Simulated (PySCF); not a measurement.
# SrAs (quartet): changing the method, part 2 of 3

PySCF 2.14.0; each run moves one setting of the base script, with the edits that it forces. The steps go on from the part before.

## Step 3: Revpbe

Edit 1 changes functional: lc_wpbe → revpbe.

The input, input.py:

```python
from pyscf import gto, dft
from pyscf.geomopt.geometric_solver import optimize

mol = gto.M(
    atom='Sr 0 0 0; As 0 0 2.885',
    basis='crenbl',
    ecp={'Sr': 'crenbl', 'As': 'crenbl'},
    charge=0,
    spin=3,
    verbose=4,
)
mf = dft.UKS(mol, xc='revpbe')
mf.kernel()
g = mf.nuc_grad_method()
g.grid_response = True
mol_eq = optimize(g.as_scanner(), maxsteps=30)
print('optimised geometry (angstrom)')
print(mol_eq.tostring('raw'))
print('orbital energies (hartree):', [e[max(0, n-3):n+3].round(4) for e, n in zip(mf.mo_energy, mol.nelec)])
```

On the command line:

```console
$ OMP_NUM_THREADS=1 python input.py
```

Output:

```text
[... 37 set-up lines left out, the same as in an earlier log ...]
XC functionals = revpbe
    Y. Zhang and W. Yang.,  Phys. Rev. Lett. 80, 890 (1998)
    J. P. Perdew, K. Burke, and M. Ernzerhof.,  Phys. Rev. Lett. 77, 3865 (1996)
    J. P. Perdew, K. Burke, and M. Ernzerhof.,  Phys. Rev. Lett. 78, 1396 (1997)
[... 11 set-up lines left out, the same as in an earlier log ...]
init E= -134.310930084939
[... the frontier-level lines of each cycle are left out ...]

cycle= 1 E= -145.176237422942  delta_E= -10.9  |g|= 0.461  |ddm|= 6.73
cycle= 2 E= -144.690014442758  delta_E= 0.486  |g|= 0.68  |ddm|= 2.57

cycle= 3 E= -145.221105121739  delta_E= -0.531  |g|= 0.177  |ddm|= 2.63
cycle= 4 E= -145.269264772262  delta_E= -0.0482  |g|= 0.069  |ddm|= 1.44
cycle= 5 E= -145.275902127025  delta_E= -0.00664  |g|= 0.0163  |ddm|= 0.297
cycle= 6 E= -145.276428402152  delta_E= -0.000526  |g|= 0.00722  |ddm|= 0.145
cycle= 7 E= -145.276531492758  delta_E= -0.000103  |g|= 0.00146  |ddm|= 0.0387
cycle= 8 E= -145.276534557586  delta_E= -3.06e-06  |g|= 0.000354  |ddm|= 0.00775
cycle= 9 E= -145.276534761334  delta_E= -2.04e-07  |g|= 1.29e-05  |ddm|= 0.00223
cycle= 10 E= -145.276534761653  delta_E= -3.19e-10  |g|= 5.25e-06  |ddm|= 0.000182
Extra cycle  E= -145.276534761492  delta_E= 1.61e-10  |g|= 1.11e-05  |ddm|= 9.13e-05
converged SCF energy = -145.276534761492  <S^2> = 3.7542929  2S+1 = 4.0021459
Create scanner for <class 'pyscf.grad.uks.Gradients'>
Create scanner for <class 'pyscf.dft.uks.UKS'>
input.py

Current date and time:

#|     Arguments passed to driver run_optimizer():      |#
logIni                    <dir>
maxiter                   30
----------------------------------------------------------
Custom engine selected.
Bonds will be generated from interatomic distances less than 1.20 times sum of covalent radii
6 internal coordinates being used (instead of 6 Cartesians)
Internal coordinate system (atoms numbered from 1):
Distance 1-2
Translation-X 1-2
Translation-Y 1-2
Translation-Z 1-2
Rotation-A 1-2
Rotation-B 1-2
Rotation-C 1-2
> ===== Optimization Info: ====
> Job type: Energy minimization
> Maximum number of optimization cycles: 30
> Initial / maximum trust radius (Angstrom): 0.100 / 0.300
> Convergence Criteria:
> Will converge when all 5 criteria are reached:
>  |Delta-E| < 1.00e-06
>  RMS-Grad  < 3.00e-04
>  Max-Grad  < 4.50e-04
>  RMS-Disp  < 1.20e-03
>  Max-Disp  < 1.80e-03
> === End Optimization Info ===

Geometry optimization cycle 1
Cartesian coordinates (Angstrom)
 Atom        New coordinates             dX        dY        dZ
  Sr   0.000000   0.000000   0.000000    0.000000  0.000000  0.000000
  As   0.000000   0.000000   2.885000    0.000000  0.000000  0.000000

WARN: Mole.unit (angstrom) is changed to Bohr

New geometry
   1 Sr     0.000000000000   0.000000000000   0.000000000000 AA    0.000000000000   0.000000000000   0.000000000000 Bohr
   2 As     0.000000000000   0.000000000000   2.885000000000 AA    0.000000000000   0.000000000000   5.451859869370 Bohr

******** <class 'pyscf.scf.hf.UKS_Scanner'> ********
method = UKS_Scanner
initial guess = minao
damping factor = 0
level_shift factor = 0
DIIS = <class 'pyscf.scf.diis.CDIIS'>
diis_start_cycle = 1
diis_space = 8
diis_damp = 0
SCF conv_tol = 1e-09
SCF conv_tol_grad = None
SCF max_cycles = 50
direct_scf = True
direct_scf_tol = 1e-13
number electrons alpha = 14  beta = 11
XC library pyscf.dft.libxc version 7.0.0
    S. Lehtola, C. Steigemann, M. J.T. Oliveira, and M. A.L. Marques.,  SoftwareX 7, 1–5 (2018)
XC functionals = revpbe
    Y. Zhang and W. Yang.,  Phys. Rev. Lett. 80, 890 (1998)
    J. P. Perdew, K. Burke, and M. Ernzerhof.,  Phys. Rev. Lett. 77, 3865 (1996)
    J. P. Perdew, K. Burke, and M. Ernzerhof.,  Phys. Rev. Lett. 78, 1396 (1997)
radial grids:
    Treutler-Ahlrichs [JCP 102, 346 (1995); DOI:10.1063/1.469408] (M4) radial grids

becke partition: Becke, JCP 88, 2547 (1988); DOI:10.1063/1.454033
pruning grids: <function nwchem_prune>
grids dens level: 3
symmetrized grids: False
atomic radii adjust function: <function treutler_atomic_radii_adjust>
small_rho_cutoff = 0
Set gradient conv threshold to 3.16228e-05
tot grids = 42336
init E= -145.276534761492
cycle= 1 E= -145.276534760721  delta_E= 7.7e-10  |g|= 2.44e-05  |ddm|= 0.000198
Extra cycle  E= -145.276534757181  delta_E= 3.54e-09  |g|= 5.24e-05  |ddm|= 0.000418
converged SCF energy = -145.276534757181  <S^2> = 3.7542927  2S+1 = 4.0021458

******** <class 'pyscf.grad.rhf.Gradients_Scanner'> for <class 'pyscf.scf.hf.UKS_Scanner'> ********
unit = Eh/Bohr
grid_response = True
--------------- UKS_Scanner gradients ---------------
         x                y                z
0 Sr    -0.0000000000     0.0000000000     0.0490533891
1 As     0.0000000000    -0.0000000000    -0.0490533891
----------------------------------------------
cycle 1: E = -145.276534757  dE = -145.277  norm(grad) = 0.069372
Step    0 : Gradient = 4.905e-02/4.905e-02 (rms/max) Energy = -145.2765347572
Hessian Eigenvalues: 4.47520e-02 5.00000e-02 5.00000e-02 ... 5.00000e-02 5.00000e-02 5.00000e-02

Geometry optimization cycle 2
Cartesian coordinates (Angstrom)
 Atom        New coordinates             dX        dY        dZ
  Sr   0.000000  -0.000000  -0.100000    0.000000 -0.000000 -0.100000
  As  -0.000000   0.000000   2.985000   -0.000000  0.000000  0.100000
New geometry
   1 Sr     0.000000000000  -0.000000000000  -0.100000000003 AA    0.000000000000  -0.000000000000  -0.188972612463 Bohr
   2 As    -0.000000000000   0.000000000000   2.985000000003 AA   -0.000000000000   0.000000000000   5.640832481832 Bohr

******** <class 'pyscf.scf.hf.UKS_Scanner'> ********
method = UKS_Scanner
initial guess = minao
damping factor = 0
level_shift factor = 0
DIIS = <class 'pyscf.scf.diis.CDIIS'>
diis_start_cycle = 1
diis_space = 8
diis_damp = 0
SCF conv_tol = 1e-09
SCF conv_tol_grad = None
SCF max_cycles = 50
direct_scf = True
direct_scf_tol = 1e-13
number electrons alpha = 14  beta = 11
XC library pyscf.dft.libxc version 7.0.0
    S. Lehtola, C. Steigemann, M. J.T. Oliveira, and M. A.L. Marques.,  SoftwareX 7, 1–5 (2018)
XC functionals = revpbe
    Y. Zhang and W. Yang.,  Phys. Rev. Lett. 80, 890 (1998)
    J. P. Perdew, K. Burke, and M. Ernzerhof.,  Phys. Rev. Lett. 77, 3865 (1996)
    J. P. Perdew, K. Burke, and M. Ernzerhof.,  Phys. Rev. Lett. 78, 1396 (1997)
radial grids:
    Treutler-Ahlrichs [JCP 102, 346 (1995); DOI:10.1063/1.469408] (M4) radial grids

becke partition: Becke, JCP 88, 2547 (1988); DOI:10.1063/1.454033
pruning grids: <function nwchem_prune>
grids dens level: 3
symmetrized grids: False
atomic radii adjust function: <function treutler_atomic_radii_adjust>
small_rho_cutoff = 0
Set gradient conv threshold to 3.16228e-05
tot grids = 42336
init E= -145.295723086944
cycle= 1 E= -145.288231616633  delta_E= 0.00749  |g|= 0.0301  |ddm|= 0.21

cycle= 2 E= -145.284118815195  delta_E= 0.00411  |g|= 0.0578  |ddm|= 0.425
cycle= 3 E= -145.289655841877  delta_E= -0.00554  |g|= 0.00312  |ddm|= 0.313
cycle= 4 E= -145.289662838372  delta_E= -7e-06  |g|= 0.000325  |ddm|= 0.0204
cycle= 5 E= -145.289663083486  delta_E= -2.45e-07  |g|= 9.92e-05  |ddm|= 0.00337
cycle= 6 E= -145.289663102732  delta_E= -1.92e-08  |g|= 2.08e-05  |ddm|= 0.00083
cycle= 7 E= -145.289663103115  delta_E= -3.83e-10  |g|= 1.33e-06  |ddm|= 0.000107
Extra cycle  E= -145.289663103116  delta_E= -1.93e-12  |g|= 1.16e-06  |ddm|= 1.54e-05
converged SCF energy = -145.289663103116  <S^2> = 3.7564178  2S+1 = 4.0032076

******** <class 'pyscf.grad.rhf.Gradients_Scanner'> for <class 'pyscf.scf.hf.UKS_Scanner'> ********
unit = Eh/Bohr
grid_response = True
--------------- UKS_Scanner gradients ---------------
         x                y                z
0 Sr    -0.0000000000     0.0000000000     0.0226446746
1 As     0.0000000000    -0.0000000000    -0.0226446746
----------------------------------------------
cycle 2: E = -145.289663103  dE = -0.0131283  norm(grad) = 0.0320244
Step    1 : Displace = 1.000e-01/1.000e-01 (rms/max) Trust = 1.000e-01 (=) Grad = 2.264e-02/2.264e-02 (rms/max) E (change) = -145.2896631031 (-1.313e-02) Quality = 0.856
Hessian Eigenvalues: 5.00000e-02 5.00000e-02 5.00000e-02 ... 5.00000e-02 5.00000e-02 6.98744e-02

Geometry optimization cycle 3
Cartesian coordinates (Angstrom)
 Atom        New coordinates             dX        dY        dZ
  Sr   0.000000  -0.000000  -0.185747   -0.000000 -0.000000 -0.085747
  As  -0.000000   0.000000   3.070747    0.000000  0.000000  0.085747
New geometry
   1 Sr     0.000000000000  -0.000000000000  -0.185746977955 AA    0.000000000000  -0.000000000000  -0.351010916800 Bohr
   2 As    -0.000000000000   0.000000000000   3.070746977954 AA   -0.000000000000   0.000000000000   5.802870786169 Bohr

******** <class 'pyscf.scf.hf.UKS_Scanner'> ********
method = UKS_Scanner
initial guess = minao
damping factor = 0
level_shift factor = 0
DIIS = <class 'pyscf.scf.diis.CDIIS'>
diis_start_cycle = 1
diis_space = 8
diis_damp = 0
SCF conv_tol = 1e-09
SCF conv_tol_grad = None
SCF max_cycles = 50
direct_scf = True
direct_scf_tol = 1e-13
number electrons alpha = 14  beta = 11
XC library pyscf.dft.libxc version 7.0.0
    S. Lehtola, C. Steigemann, M. J.T. Oliveira, and M. A.L. Marques.,  SoftwareX 7, 1–5 (2018)
XC functionals = revpbe
    Y. Zhang and W. Yang.,  Phys. Rev. Lett. 80, 890 (1998)
    J. P. Perdew, K. Burke, and M. Ernzerhof.,  Phys. Rev. Lett. 77, 3865 (1996)
    J. P. Perdew, K. Burke, and M. Ernzerhof.,  Phys. Rev. Lett. 78, 1396 (1997)
radial grids:
    Treutler-Ahlrichs [JCP 102, 346 (1995); DOI:10.1063/1.469408] (M4) radial grids

becke partition: Becke, JCP 88, 2547 (1988); DOI:10.1063/1.454033
pruning grids: <function nwchem_prune>
grids dens level: 3
symmetrized grids: False
atomic radii adjust function: <function treutler_atomic_radii_adjust>
small_rho_cutoff = 0
Set gradient conv threshold to 3.16228e-05
[... 46 lines left out ...]
direct_scf_tol = 1e-13
number electrons alpha = 14  beta = 11
XC library pyscf.dft.libxc version 7.0.0
    S. Lehtola, C. Steigemann, M. J.T. Oliveira, and M. A.L. Marques.,  SoftwareX 7, 1–5 (2018)
XC functionals = revpbe
    Y. Zhang and W. Yang.,  Phys. Rev. Lett. 80, 890 (1998)
    J. P. Perdew, K. Burke, and M. Ernzerhof.,  Phys. Rev. Lett. 77, 3865 (1996)
    J. P. Perdew, K. Burke, and M. Ernzerhof.,  Phys. Rev. Lett. 78, 1396 (1997)
radial grids:
    Treutler-Ahlrichs [JCP 102, 346 (1995); DOI:10.1063/1.469408] (M4) radial grids

becke partition: Becke, JCP 88, 2547 (1988); DOI:10.1063/1.454033
pruning grids: <function nwchem_prune>
grids dens level: 3
symmetrized grids: False
atomic radii adjust function: <function treutler_atomic_radii_adjust>
small_rho_cutoff = 0
Set gradient conv threshold to 3.16228e-05
tot grids = 42336
init E= -145.294636791109
cycle= 1 E= -145.295621428567  delta_E= -0.000985  |g|= 0.00965  |ddm|= 0.0818
cycle= 2 E= -145.295117775574  delta_E= 0.000504  |g|= 0.0192  |ddm|= 0.145
cycle= 3 E= -145.295740095151  delta_E= -0.000622  |g|= 0.00239  |ddm|= 0.114
cycle= 4 E= -145.29574889329  delta_E= -8.8e-06  |g|= 0.000129  |ddm|= 0.0115
cycle= 5 E= -145.295748921104  delta_E= -2.78e-08  |g|= 5.92e-05  |ddm|= 0.000832
cycle= 6 E= -145.295748926416  delta_E= -5.31e-09  |g|= 1.51e-05  |ddm|= 0.000243
cycle= 7 E= -145.295748926646  delta_E= -2.3e-10  |g|= 2.57e-06  |ddm|= 7.98e-05
Extra cycle  E= -145.295748926598  delta_E= 4.85e-11  |g|= 5.64e-06  |ddm|= 4.41e-05
converged SCF energy = -145.295748926598  <S^2> = 3.7610235  2S+1 = 4.0055079

******** <class 'pyscf.grad.rhf.Gradients_Scanner'> for <class 'pyscf.scf.hf.UKS_Scanner'> ********
unit = Eh/Bohr
grid_response = True
--------------- UKS_Scanner gradients ---------------
         x                y                z
0 Sr    -0.0000000000    -0.0000000000     0.0029100760
1 As     0.0000000000     0.0000000000    -0.0029100760
----------------------------------------------
cycle 4: E = -145.295748927  dE = -0.00116771  norm(grad) = 0.00411547
Step    3 : Displace = 5.435e-02/5.435e-02 (rms/max) Trust = 2.000e-01 (+) Grad = 2.910e-03/2.910e-03 (rms/max) E (change) = -145.2957489266 (-1.168e-03) Quality = 1.294
Hessian Eigenvalues: 2.85998e-02 5.00000e-02 5.00000e-02 ... 5.00000e-02 5.00000e-02 5.00000e-02

Geometry optimization cycle 5
Cartesian coordinates (Angstrom)
 Atom        New coordinates             dX        dY        dZ
  Sr   0.000000  -0.000000  -0.267024    0.000000  0.000000 -0.026922
  As  -0.000000   0.000000   3.152024   -0.000000 -0.000000  0.026922
New geometry
   1 Sr     0.000000000000  -0.000000000000  -0.267024194104 AA    0.000000000000  -0.000000000000  -0.504602595490 Bohr
   2 As    -0.000000000000   0.000000000000   3.152024194102 AA   -0.000000000000   0.000000000000   5.956462464856 Bohr

******** <class 'pyscf.scf.hf.UKS_Scanner'> ********
method = UKS_Scanner
initial guess = minao
damping factor = 0
level_shift factor = 0
DIIS = <class 'pyscf.scf.diis.CDIIS'>
diis_start_cycle = 1
diis_space = 8
diis_damp = 0
SCF conv_tol = 1e-09
SCF conv_tol_grad = None
SCF max_cycles = 50
direct_scf = True
direct_scf_tol = 1e-13
number electrons alpha = 14  beta = 11
XC library pyscf.dft.libxc version 7.0.0
    S. Lehtola, C. Steigemann, M. J.T. Oliveira, and M. A.L. Marques.,  SoftwareX 7, 1–5 (2018)
XC functionals = revpbe
    Y. Zhang and W. Yang.,  Phys. Rev. Lett. 80, 890 (1998)
    J. P. Perdew, K. Burke, and M. Ernzerhof.,  Phys. Rev. Lett. 77, 3865 (1996)
    J. P. Perdew, K. Burke, and M. Ernzerhof.,  Phys. Rev. Lett. 78, 1396 (1997)
radial grids:
    Treutler-Ahlrichs [JCP 102, 346 (1995); DOI:10.1063/1.469408] (M4) radial grids

becke partition: Becke, JCP 88, 2547 (1988); DOI:10.1063/1.454033
pruning grids: <function nwchem_prune>
grids dens level: 3
symmetrized grids: False
atomic radii adjust function: <function treutler_atomic_radii_adjust>
small_rho_cutoff = 0
Set gradient conv threshold to 3.16228e-05
tot grids = 42336
init E= -145.295017256227
cycle= 1 E= -145.295901471886  delta_E= -0.000884  |g|= 0.00431  |ddm|= 0.0389
cycle= 2 E= -145.295809320426  delta_E= 9.22e-05  |g|= 0.00822  |ddm|= 0.063
cycle= 3 E= -145.295921843776  delta_E= -0.000113  |g|= 0.00139  |ddm|= 0.0511
cycle= 4 E= -145.29592504858  delta_E= -3.2e-06  |g|= 7.8e-05  |ddm|= 0.00672
cycle= 5 E= -145.29592505756  delta_E= -8.98e-09  |g|= 3.69e-05  |ddm|= 0.000416
cycle= 6 E= -145.295925059512  delta_E= -1.95e-09  |g|= 9.24e-06  |ddm|= 0.000133
cycle= 7 E= -145.295925059614  delta_E= -1.01e-10  |g|= 1.45e-06  |ddm|= 5.07e-05
Extra cycle  E= -145.295925059597  delta_E= 1.7e-11  |g|= 3.29e-06  |ddm|= 2.49e-05
converged SCF energy = -145.295925059597  <S^2> = 3.7621297  2S+1 = 4.0060603

******** <class 'pyscf.grad.rhf.Gradients_Scanner'> for <class 'pyscf.scf.hf.UKS_Scanner'> ********
unit = Eh/Bohr
grid_response = True
--------------- UKS_Scanner gradients ---------------
         x                y                z
0 Sr     0.0000000000     0.0000000000     0.0006366266
1 As    -0.0000000000    -0.0000000000    -0.0006366266
----------------------------------------------
cycle 5: E = -145.29592506  dE = -0.000176133  norm(grad) = 0.000900326
Step    4 : Displace = 2.692e-02/2.692e-02 (rms/max) Trust = 2.828e-01 (+) Grad = 6.366e-04/6.366e-04 (rms/max) E (change) = -145.2959250596 (-1.761e-04) Quality = 1.190
Hessian Eigenvalues: 2.23431e-02 5.00000e-02 5.00000e-02 ... 5.00000e-02 5.00000e-02 5.00000e-02

Geometry optimization cycle 6
Cartesian coordinates (Angstrom)
 Atom        New coordinates             dX        dY        dZ
  Sr   0.000000  -0.000000  -0.274563   -0.000000 -0.000000 -0.007539
  As  -0.000000   0.000000   3.159563    0.000000  0.000000  0.007539
New geometry
   1 Sr     0.000000000000  -0.000000000000  -0.274563159472 AA    0.000000000000  -0.000000000000  -0.518849175297 Bohr
   2 As    -0.000000000000   0.000000000000   3.159563159469 AA   -0.000000000000   0.000000000000   5.970709044661 Bohr

******** <class 'pyscf.scf.hf.UKS_Scanner'> ********
method = UKS_Scanner
initial guess = minao
damping factor = 0
level_shift factor = 0
DIIS = <class 'pyscf.scf.diis.CDIIS'>
diis_start_cycle = 1
diis_space = 8
diis_damp = 0
SCF conv_tol = 1e-09
SCF conv_tol_grad = None
SCF max_cycles = 50
direct_scf = True
direct_scf_tol = 1e-13
number electrons alpha = 14  beta = 11
XC library pyscf.dft.libxc version 7.0.0
    S. Lehtola, C. Steigemann, M. J.T. Oliveira, and M. A.L. Marques.,  SoftwareX 7, 1–5 (2018)
XC functionals = revpbe
    Y. Zhang and W. Yang.,  Phys. Rev. Lett. 80, 890 (1998)
    J. P. Perdew, K. Burke, and M. Ernzerhof.,  Phys. Rev. Lett. 77, 3865 (1996)
    J. P. Perdew, K. Burke, and M. Ernzerhof.,  Phys. Rev. Lett. 78, 1396 (1997)
radial grids:
    Treutler-Ahlrichs [JCP 102, 346 (1995); DOI:10.1063/1.469408] (M4) radial grids

becke partition: Becke, JCP 88, 2547 (1988); DOI:10.1063/1.454033
pruning grids: <function nwchem_prune>
grids dens level: 3
symmetrized grids: False
atomic radii adjust function: <function treutler_atomic_radii_adjust>
small_rho_cutoff = 0
Set gradient conv threshold to 3.16228e-05
tot grids = 42336
init E= -145.295640206962
cycle= 1 E= -145.295933111788  delta_E= -0.000293  |g|= 0.00115  |ddm|= 0.0107
cycle= 2 E= -145.295926875682  delta_E= 6.24e-06  |g|= 0.00215  |ddm|= 0.0166
cycle= 3 E= -145.295934457691  delta_E= -7.58e-06  |g|= 0.000412  |ddm|= 0.0136
cycle= 4 E= -145.295934745286  delta_E= -2.88e-07  |g|= 2.32e-05  |ddm|= 0.002
cycle= 5 E= -145.295934746066  delta_E= -7.81e-10  |g|= 1.1e-05  |ddm|= 0.000118
Extra cycle  E= -145.295934745466  delta_E= 6e-10  |g|= 2.11e-05  |ddm|= 0.000145
converged SCF energy = -145.295934745466  <S^2> = 3.7624491  2S+1 = 4.0062197

******** <class 'pyscf.grad.rhf.Gradients_Scanner'> for <class 'pyscf.scf.hf.UKS_Scanner'> ********
unit = Eh/Bohr
grid_response = True
--------------- UKS_Scanner gradients ---------------
         x                y                z
0 Sr     0.0000000000    -0.0000000000     0.0000668441
1 As    -0.0000000000     0.0000000000    -0.0000668441
----------------------------------------------
cycle 6: E = -145.295934745  dE = -9.68587e-06  norm(grad) = 9.45318e-05
Step    5 : Displace = 7.539e-03/7.539e-03 (rms/max) Trust = 3.000e-01 (+) Grad = 6.684e-05/6.684e-05 (rms/max) E (change) = -145.2959347455 (-9.686e-06) Quality = 1.068
Hessian Eigenvalues: 1.99972e-02 5.00000e-02 5.00000e-02 ... 5.00000e-02 5.00000e-02 5.00000e-02

Geometry optimization cycle 7
Cartesian coordinates (Angstrom)
 Atom        New coordinates             dX        dY        dZ
  Sr   0.000000  -0.000000  -0.275448   -0.000000  0.000000 -0.000884
  As  -0.000000   0.000000   3.160448    0.000000 -0.000000  0.000884
New geometry
   1 Sr     0.000000000000  -0.000000000000  -0.275447594178 AA    0.000000000000  -0.000000000000  -0.520520514667 Bohr
   2 As    -0.000000000000   0.000000000000   3.160447594175 AA   -0.000000000000   0.000000000000   5.972380384031 Bohr

******** <class 'pyscf.scf.hf.UKS_Scanner'> ********
method = UKS_Scanner
initial guess = minao
damping factor = 0
level_shift factor = 0
DIIS = <class 'pyscf.scf.diis.CDIIS'>
diis_start_cycle = 1
diis_space = 8
diis_damp = 0
SCF conv_tol = 1e-09
SCF conv_tol_grad = None
SCF max_cycles = 50
direct_scf = True
direct_scf_tol = 1e-13
number electrons alpha = 14  beta = 11
XC library pyscf.dft.libxc version 7.0.0
    S. Lehtola, C. Steigemann, M. J.T. Oliveira, and M. A.L. Marques.,  SoftwareX 7, 1–5 (2018)
XC functionals = revpbe
    Y. Zhang and W. Yang.,  Phys. Rev. Lett. 80, 890 (1998)
    J. P. Perdew, K. Burke, and M. Ernzerhof.,  Phys. Rev. Lett. 77, 3865 (1996)
    J. P. Perdew, K. Burke, and M. Ernzerhof.,  Phys. Rev. Lett. 78, 1396 (1997)
radial grids:
    Treutler-Ahlrichs [JCP 102, 346 (1995); DOI:10.1063/1.469408] (M4) radial grids

becke partition: Becke, JCP 88, 2547 (1988); DOI:10.1063/1.454033
pruning grids: <function nwchem_prune>
grids dens level: 3
symmetrized grids: False
atomic radii adjust function: <function treutler_atomic_radii_adjust>
small_rho_cutoff = 0
Set gradient conv threshold to 3.16228e-05
tot grids = 42336
init E= -145.295899034875
cycle= 1 E= -145.295934788263  delta_E= -3.58e-05  |g|= 0.000179  |ddm|= 0.00154
cycle= 2 E= -145.295934587184  delta_E= 2.01e-07  |g|= 0.000375  |ddm|= 0.00289
cycle= 3 E= -145.295934830361  delta_E= -2.43e-07  |g|= 4.31e-05  |ddm|= 0.00224
cycle= 4 E= -145.295934833345  delta_E= -2.98e-09  |g|= 2.87e-06  |ddm|= 0.000199
cycle= 5 E= -145.295934833357  delta_E= -1.17e-11  |g|= 1.33e-06  |ddm|= 1.41e-05
Extra cycle  E= -145.295934833348  delta_E= 8.73e-12  |g|= 2.59e-06  |ddm|= 1.8e-05
converged SCF energy = -145.295934833348  <S^2> = 3.7624885  2S+1 = 4.0062394

******** <class 'pyscf.grad.rhf.Gradients_Scanner'> for <class 'pyscf.scf.hf.UKS_Scanner'> ********
unit = Eh/Bohr
grid_response = True
--------------- UKS_Scanner gradients ---------------
         x                y                z
0 Sr     0.0000000000    -0.0000000000     0.0000029178
1 As    -0.0000000000     0.0000000000    -0.0000029178
----------------------------------------------
cycle 7: E = -145.295934833  dE = -8.78823e-08  norm(grad) = 4.12634e-06
Step    6 : Displace = 8.844e-04/8.844e-04 (rms/max) Trust = 3.000e-01 (=) Grad = 2.918e-06/2.918e-06 (rms/max) E (change) = -145.2959348333 (-8.788e-08) Quality = 0.787
Hessian Eigenvalues: 1.99972e-02 5.00000e-02 5.00000e-02 ... 5.00000e-02 5.00000e-02 5.00000e-02
Converged! =D

    #| If this code has benefited your research, please support us by citing: |#
    #| Wang, L.-P.; Song, C.C. (2016) "Geometry optimization made simple with |#
    #| translation and rotation coordinates", J. Chem, Phys. 144, 214108.     |#
    #|                                     |#
optimised geometry (angstrom)
Sr          0.00000000       -0.00000000       -0.27544759
As         -0.00000000        0.00000000        3.16044759
orbital energies (hartree): [array([-0.1901, -0.1901, -0.1236, -0.0536, -0.0536, -0.0319]), array([-0.8627, -0.4544, -0.1581, -0.1194, -0.1194, -0.0923])]
```

Wall time 19 s (1 thread of Arm Neoverse V1, shared host).

Result: at the starting geometry E(SCF) = -145.276535 Eh, 10 cycles, ⟨S²⟩ = 3.754, optimised bond 3.436 Å in 7 steps; the optimisation lowers the energy by 0.528 eV.

Relaxation path:

```csv
step,energy from step 1 (hartree)
1,0.000000
2,-0.013128
3,-0.018046
4,-0.019214
5,-0.019390
6,-0.019400
7,-0.019400
```

The bond:

```csv
bond,before (Å),after (Å),change (Å)
Sr1–As2,2.885,3.436,+0.551
```

(Continued in part 3 of 3.)
